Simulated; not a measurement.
## Ti₂O, space group P-3m1: a relaxation driven by ASE, step by step

With the Python package of the program (0.2.0).

Run as a notebook:

**Cell 1**
```python
import warnings

import dft as az
from ase import Atoms
from ase.calculators.calculator import Calculator, all_changes
from ase.optimize import BFGS
import numpy as np


class DFT(Calculator):
    implemented_properties = ["energy", "free_energy", "forces"]

    def calculate(self, atoms=None, properties=("energy",), system_changes=all_changes):
        super().calculate(atoms, properties, system_changes)
        bare = self.atoms.copy()
        bare.set_constraint()
        bare.set_momenta(None)
        job = (
            az.Crystal.from_ase(bare).calculation()
            .functional("lda")
            .basis(450)
            .kpoints(7, 7, 4)
            .occupations(az.OccupationsMethod.COLD, width=0.1)
            .forces()
        )
        report = job.run(threads=1).report
        self.results["free_energy"] = report["lagrangian_ev"]
        self.results["energy"] = report.get("lagrangian_sigma0_ev", report["lagrangian_ev"])
        self.results["forces"] = np.array(report["forces_ev_ang"])
```

**Cell 2**
```python
warnings.simplefilter("ignore")
atoms = Atoms(
    ["Ti", "Ti", "O"],
    cell=[[2.9194, 0.0, 0.0], [-1.4597, 2.528275, 0.0], [0.0, 0.0, 4.713]],
    scaled_positions=[
        [2 / 3, 1 / 3, 0.27874],
        [1 / 3, 2 / 3, 0.72126],
        [0.0, 0.0, 0.0],
    ],
    pbc=True,
)
atoms.rattle(0.04, seed=21)
atoms.calc = DFT()
before = atoms.get_potential_energy(), atoms.get_volume()
optimiser = BFGS(atoms, logfile=None)
```

**Cell 3**
```python
def tell():
    fmax = np.linalg.norm(atoms.get_forces(), axis=1).max()
    print(f"step {optimiser.nsteps:2d}  E = {atoms.get_potential_energy():.5f} eV  fmax = {fmax:.4f}  V = {atoms.get_volume():.3f} A^3")
```

**Cell 4**
```python
optimiser.attach(tell)
met = optimiser.run(fmax=0.03, steps=12)
print("threshold met:", bool(met), " energy gained:", round(before[0] - atoms.get_potential_energy(), 5), "eV")
print("cell lengths and angles:", np.round(atoms.cell.cellpar(), 3))
np.round(atoms.get_scaled_positions(), 4)
```
Output:
```text
step  0  E = -5458.91441 eV  fmax = 3.0390  V = 34.787 A^3
step  1  E = -5459.09633 eV  fmax = 2.0634  V = 34.787 A^3
step  2  E = -5459.26985 eV  fmax = 0.3813  V = 34.787 A^3
step  3  E = -5459.27516 eV  fmax = 0.1635  V = 34.787 A^3
step  4  E = -5459.27585 eV  fmax = 0.1328  V = 34.787 A^3
step  5  E = -5459.27679 eV  fmax = 0.0946  V = 34.787 A^3
step  6  E = -5459.27737 eV  fmax = 0.0654  V = 34.787 A^3
step  7  E = -5459.27773 eV  fmax = 0.0575  V = 34.787 A^3
step  8  E = -5459.27785 eV  fmax = 0.0421  V = 34.787 A^3
step  9  E = -5459.27796 eV  fmax = 0.0212  V = 34.787 A^3
threshold met: True  energy gained: 0.36355 eV
cell lengths and angles: [  2.919   2.919   4.713  90.     90.    120.   ]
array([[0.661 , 0.335 , 0.2644],
       [0.3273, 0.6689, 0.7382],
       [0.9941, 0.0024, 0.0013]])
```

Reading the output:
- Absolute energies stand on the zero of these potentials, so only differences at equal settings mean something. A total without «per atom» is that of the whole cell that was run.
- Spin is left out of this run.
- The mesh is modest for a metal, so energies can be off by several to tens of meV an atom and pressures by half a GPa or more; differences at equal mesh fare better.
- The structure is a deposited one; some such entries were measured under pressure or heat, so a shift against it needn't be the functional's error alone.
- Hardware and time: 60 s on 1 thread of Arm Neoverse V2 (shared host), peak memory 0.48 GiB.
